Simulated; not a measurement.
# HfMo2: bonding charge in real space

For HfMo2 at its listed geometry, this session asks how the density differs from that of free atoms, which states sit where, where a hole goes, how the density follows a moved atom and how the functional moves the density.

Program: an electronic-structure code. Level of theory: DFT PBE, scalar-relativistic, plane waves, PAW. These are calculated values, not measurements.

## 1. The structure to begin with

Symmetry: Fd-3m, No. 227, cubic system. The conventional cell has a = 7.555 Å, b = 7.555 Å, c = 7.555 Å, α = 90.00°, β = 90.00°, γ = 90.00°. Around Hf (site symmetry -43m) lie 12 Mo at 3.13 Å and 4 Hf at 3.27 Å. Mo (site symmetry -3m) has 6 Mo at 2.67 Å as nearest neighbours.

Structure file:

```
Hf Mo
1.0
     0.00000    3.77750    3.77750
     3.77750    0.00000    3.77750
     3.77750    3.77750    0.00000
Hf Mo
2 4
Direct
  0.00000 0.00000 0.00000
  0.25000 0.25000 0.25000
  0.62500 0.62500 0.62500
  0.12500 0.62500 0.62500
  0.62500 0.62500 0.12500
  0.62500 0.12500 0.62500
```

The structure comes from the Crystallography Open Database.

## 2. Self-consistent density

Contents of input.yaml:

```yaml
crystal:
  lattice:
    - [0.0, 3.7775, 3.7775]
    - [3.7775, 0.0, 3.7775]
    - [3.7775, 3.7775, 0.0]
  atoms:
    - { symbol: Hf, position: [0.0, 0.0, 0.0] }
    - { symbol: Hf, position: [0.25, 0.25, 0.25] }
    - { symbol: Mo, position: [0.625, 0.625, 0.625] }
    - { symbol: Mo, position: [0.125, 0.625, 0.625] }
    - { symbol: Mo, position: [0.625, 0.625, 0.125] }
    - { symbol: Mo, position: [0.625, 0.125, 0.625] }
basis:
  ecutwfc: 500
  fft_grid_basis: typed
kpoints:
  mp_grid: { grid: [8, 8, 8] }
hamiltonian:
  xc: pbe
  pseudopotentials: { kind: paw }
scf:
  occupations: { method: gaussian, width: 0.05 }
output:
  forces: true
  stress: true
  eigenvalues: true
  bader: true
  write_density: true
  volumetric_format: npy
  elf: true
```

Started as:

```console
$ dft run input.yaml --threads 2 --pin off --max-ram 4096MiB --backend cpu --events-out ev --progress --plain --runs-dir out
```

What it wrote, shortened:

```text
Warning: RAYON_NUM_THREADS=2 ignored (pool sized by the plan → 2); use --threads N
[...]
Pseudopotentials: kind: paw
Pseudopotential: Hf, paw, valence charge 26, recommended cutoff 420 eV (normal), Hf.paw
Pseudopotential: Mo, paw, valence charge 14, recommended cutoff 420 eV (normal), Mo.paw
Functional definition: PBE
[...]
Crystal: 6 atoms, lattice volume = 107.806 Å³
Basis set: ecut = 500 eV, 2733 PW (Γ), exchange–correlation on 80×80×80 points (8 copies of the dense FFT grid, shifted against one another)
Bands: 65, of which v1, the nominal top of the filled ones, is band 54 counted from 1 (53 counted from 0)
Symmetry: 48 space group operations
Space group: Fd-3m (ITA 227), of the structure as read, at distance tolerance 4.8e-5 Å
[...]
  atom   3  Mo     0.00000000    -0.00000000    -0.00000000
  atom   4  Mo     0.00000000    -0.00000000    -0.00000000
  atom   5  Mo     0.00000000    -0.00000000    -0.00000000
  atom   6  Mo     0.00000000    -0.00000000     0.00000000
[...]
--- Stress (GPa, compression-positive) ---
        1.245850       0.000000      -0.000000
        0.000000       1.245850      -0.000000
        0.000000       0.000000       1.245850
  P = ⅓ Tr σ = 1.2458 GPa (12.458 kbar)
--- Band table (eV; the first three rows and the last of 29) ---
[...]
--- Bader charges: 6 sites ---
  site symbol  charge [e]  shift [e]
     0     Hf      1.2643     0.0000
     1     Hf      1.2643     0.0000
     2     Mo     -0.6322     0.0000
     3     Mo     -0.6321     0.0000
     4     Mo     -0.6321     0.0000
     5     Mo     -0.6321     0.0000
  estimated error of the sums over rays = 3.7e-4 e
```

Run time: 28 s. Hardware: 2 threads of Intel Xeon at 2.70GHz, shared host; peak memory 0.59 GiB.

## 3. The fields of the base run

Axes a, b and c in the maps are those of this run's conventional cell (a, b, c = 7.555, 7.555, 7.555 Å).

Density in a lattice plane of the grid's cell (edges 7.55 and 7.55 Å, at 0.125 of the third edge), which holds Mo.

Ten even steps from ' ' (0.16 e/Å³) to '@' (6.56 e/Å³):
```
              ..==**==..                        
              ==@@@@@@==                        
            ..==@@@@@@==                        
              ..==**==..                        
      ..          ..                ..          
  ..==**==..                                    
  ==@@@@@@==..                                  
  ==@@@@@@==                                    
  ..==**==..                                    
                        ..                      
                                      ..==**==..
                                      ==@@@@@@==
                                    ..==@@@@@@==
                                      ..==**==..
            ..                ..          ..    
                          ..==**==..            
                          ==@@@@@@==..          
                          ==@@@@@@==            
                          ..==**==..            
..                                              
```
Columns run along the first of these edges and rows up along the second, over one cell in 24 and 20 even steps from the bottom left corner. Atoms in the plane (fractional): Mo at (0.12, 0.62), Mo at (0.62, 0.12), Mo at (0.38, 0.88), Mo at (0.88, 0.38).

ELF in the same plane.

Values, 12 rows by 12 columns:
```
0.16 0.18 0.43 0.26 0.72 0.71 0.27 0.47 0.41 0.38 0.30 0.12
0.39 0.43 0.48 0.30 0.73 0.72 0.24 0.41 0.17 0.15 0.11 0.30
0.28 0.26 0.30 0.26 0.30 0.26 0.28 0.38 0.15 0.34 0.15 0.38
0.24 0.72 0.73 0.30 0.48 0.43 0.39 0.30 0.11 0.15 0.17 0.41
0.27 0.71 0.72 0.26 0.43 0.18 0.16 0.12 0.30 0.38 0.41 0.47
0.27 0.27 0.24 0.28 0.39 0.16 0.36 0.16 0.39 0.28 0.24 0.27
0.27 0.47 0.41 0.38 0.30 0.12 0.16 0.18 0.43 0.26 0.72 0.71
0.24 0.41 0.17 0.15 0.11 0.30 0.39 0.43 0.48 0.30 0.73 0.72
0.28 0.38 0.15 0.34 0.15 0.38 0.28 0.26 0.30 0.26 0.30 0.26
0.39 0.30 0.11 0.15 0.17 0.41 0.24 0.72 0.73 0.30 0.48 0.43
0.16 0.12 0.30 0.38 0.41 0.47 0.27 0.71 0.72 0.26 0.43 0.18
0.36 0.16 0.39 0.28 0.24 0.27 0.27 0.27 0.24 0.28 0.39 0.16
```
Columns run along the first of these edges and rows up along the second, over one cell in 12 and 12 even steps from the bottom left corner. Atoms in the plane (fractional): Mo at (0.12, 0.62), Mo at (0.62, 0.12), Mo at (0.38, 0.88), Mo at (0.88, 0.38).

Both are smooth fields of the valence electrons: close to the nuclei they are not physical.

The highest ELF values outside the cores: 0.55 between the atoms, 1.9 Å from Mo.

The reference for the deformation density is the superposition of neutral spherical atoms (taken from a run stopped after its first cycle, not shown).

Deformation density: the crystal less neutral atoms. These are valence pseudo-densities (PAW): inside the atomic spheres they are not the true ones.

Deformation density in a lattice plane of the grid's cell (edges 5.34 and 5.34 Å, at 0.625 of the third edge), which holds Mo.

Ten even steps from '0' (-159 × 10⁻³ e/Å³) to '9' (88.16 × 10⁻³ e/Å³):
```
888777778888887521257888
877788887778899876678898
655678888765567888999887
431247888642134578999865
242014788741024324799752
046533589863246510479840
145465468874465452258863
356454136885124456447886
533464115897401564336887
741024224799842342014788
874213456899986553224688
887655678899999877655778
888777889887667888877778
777788889875212578888887
766778888754211345788887
666667788643455652467887
765566777641155463036777
766556778763026455114677
776666678876334545424688
887766778888754200245788
```
Columns run along the first of these edges and rows up along the second, over one cell in 24 and 20 even steps from the bottom left corner. Atoms in the plane (fractional): Mo at (0.62, 0.62), Mo at (0.12, 0.62), Mo at (0.62, 0.13).

Mo–Mo (2.67 Å): Δρ is +0.06 e/Å³ at the midpoint. Hf–Mo (3.13 Å): Δρ is +0.02 e/Å³ at the midpoint. Hf–Hf (3.27 Å): Δρ is −0.02 e/Å³ at the midpoint. In all about 0.39 e an atom is rearranged against the free atoms. Bader charges: Hf +1.26 and Mo −0.63 e.

## 4. Energy-resolved densities and projections

The windows are set from the levels of the base run, in eV from its Fermi level.

input.yaml, as its differences from that of step 2:

```diff
@@ -22,9 +22,27 @@
   occupations: { method: gaussian, width: 0.05 }
+  n_extra_bands: 6
 output:
   forces: true
-  stress: true
+  stress: false
   eigenvalues: true
-  bader: true
-  write_density: true
+  bader: false
+  write_density: false
   volumetric_format: npy
-  elf: true
+  band_densities:
+    - { e_range: [-0.25, 0.25] }
+    - { e_range: [-1.2, 0.0] }
+    - { e_range: [0.0, 1.2] }
+    - { e_range: [-6.86, -4.56] }
+    - { e_range: [-4.56, -2.28] }
+    - { e_range: [-11.59, -11.49] }
+  dos:
+    e_range: [-30, 8]
+    de: 0.02
+    method: { smearing: { sigma: 0.03, scheme: gaussian } }
+    projected: { site_lists: { Hf: [Hf], Mo: [Mo] } }
+checkpoint:
+  read: start.run
+  write: ck
+  compress: false
+  write_wavefunctions: false
+  write_every: 100000
```

Started as:

```console
$ dft run input.yaml --threads 2 --pin off --max-ram 4096MiB --backend cpu --events-out ev --progress --plain --runs-dir out
```

What it wrote, shortened:

```text
Warning: RAYON_NUM_THREADS=2 ignored (pool sized by the plan → 2); use --threads N
scf.n_extra_bands = 6 over 54 filled bands (N_el = 108.0): the run solves 60 bands
[...]
Pseudopotentials: kind: paw
Pseudopotential: Hf, paw, valence charge 26, recommended cutoff 420 eV (normal), Hf.paw
Pseudopotential: Mo, paw, valence charge 14, recommended cutoff 420 eV (normal), Mo.paw
Functional definition: PBE
[...]
Crystal: 6 atoms, lattice volume = 107.806 Å³
[...]
  e_range: [-0.25, 0.25]                        1.484375             1.0e-4           0
  e_range: [-1.2, 0]                            8.328125             2.3e-6           0
  e_range: [0, 1.2]                             6.085938             1.8e-6           0
  e_range: [-6.86, -4.56]                       1.968750             2.2e-6           0
  e_range: [-4.56, -2.28]                      12.898438             2.2e-6           0
  e_range: [-11.59, -11.49]                    28.000000             4.2e-7           0
```

It took 11 s on 2 threads of Intel Xeon at 2.70GHz, shared host; peak memory 0.57 GiB.

```
window (eV from the Fermi level)                                  what it holds  electrons a cell                        main Löwdin character
             −11.59 to −11.49 eV                      a separate group of bands             28.00                            Hf 4f (over 95 %)
                 −6.9 to −4.6 eV   the lower third of the occupied valence band              1.97  Mo 4d (35 %), Mo 5s (35 %) and Hf 6s (20 %)
                 −4.6 to −2.3 eV  the middle third of the occupied valence band             12.90  Mo 4d (70 %), Hf 5d (15 %) and Mo 5s (10 %)
                  −1.2 to 0.0 eV   the filled states just under the Fermi level              8.33                Mo 4d (60 %) and Hf 5d (30 %)
               −0.25 to +0.25 eV                  the states at the Fermi level              1.48                Mo 4d (60 %) and Hf 5d (30 %)
                  0.0 to +1.2 eV     the empty states just over the Fermi level              6.09                Mo 4d (65 %) and Hf 5d (30 %)
```

Density of the states at the Fermi level, scaled to one electron a cell, in a lattice plane of the grid's cell (edges 5.34 and 5.34 Å, at 0.625 of the third edge), which holds Mo.

Ten even steps from '0' (2.80 × 10⁻³ per Å³) to '9' (38.20 × 10⁻³ per Å³):
```
110000000111112333332111
111100001111111122111111
222111111112222211111122
454321111123454321111123
688753111135788642111123
699996321136999974211124
699998531124899997521123
599999632112579999842123
369999642111247999852112
135798632111124688752111
112345432111112345432111
111122222111111122221111
000111111112222111111110
000001111123333221111100
000000011134666653111000
000000001136999996311100
000000001125899999631100
000000000113699999852110
000000000111368999852110
000000000011135676642111
```
Columns run along the first of these edges and rows up along the second, over one cell in 24 and 20 even steps from the bottom left corner. Atoms in the plane (fractional): Mo at (0.62, 0.62), Mo at (0.12, 0.62), Mo at (0.62, 0.13).

Löwdin projections on the PAW files' atomic orbitals give Mo 4d (60 %) and Hf 5d (30 %). In space (atomic cells sized by Bader volumes) the density divides as Mo about 75 % and Hf about 25 %. 

(Continued in part 2 of 3.)
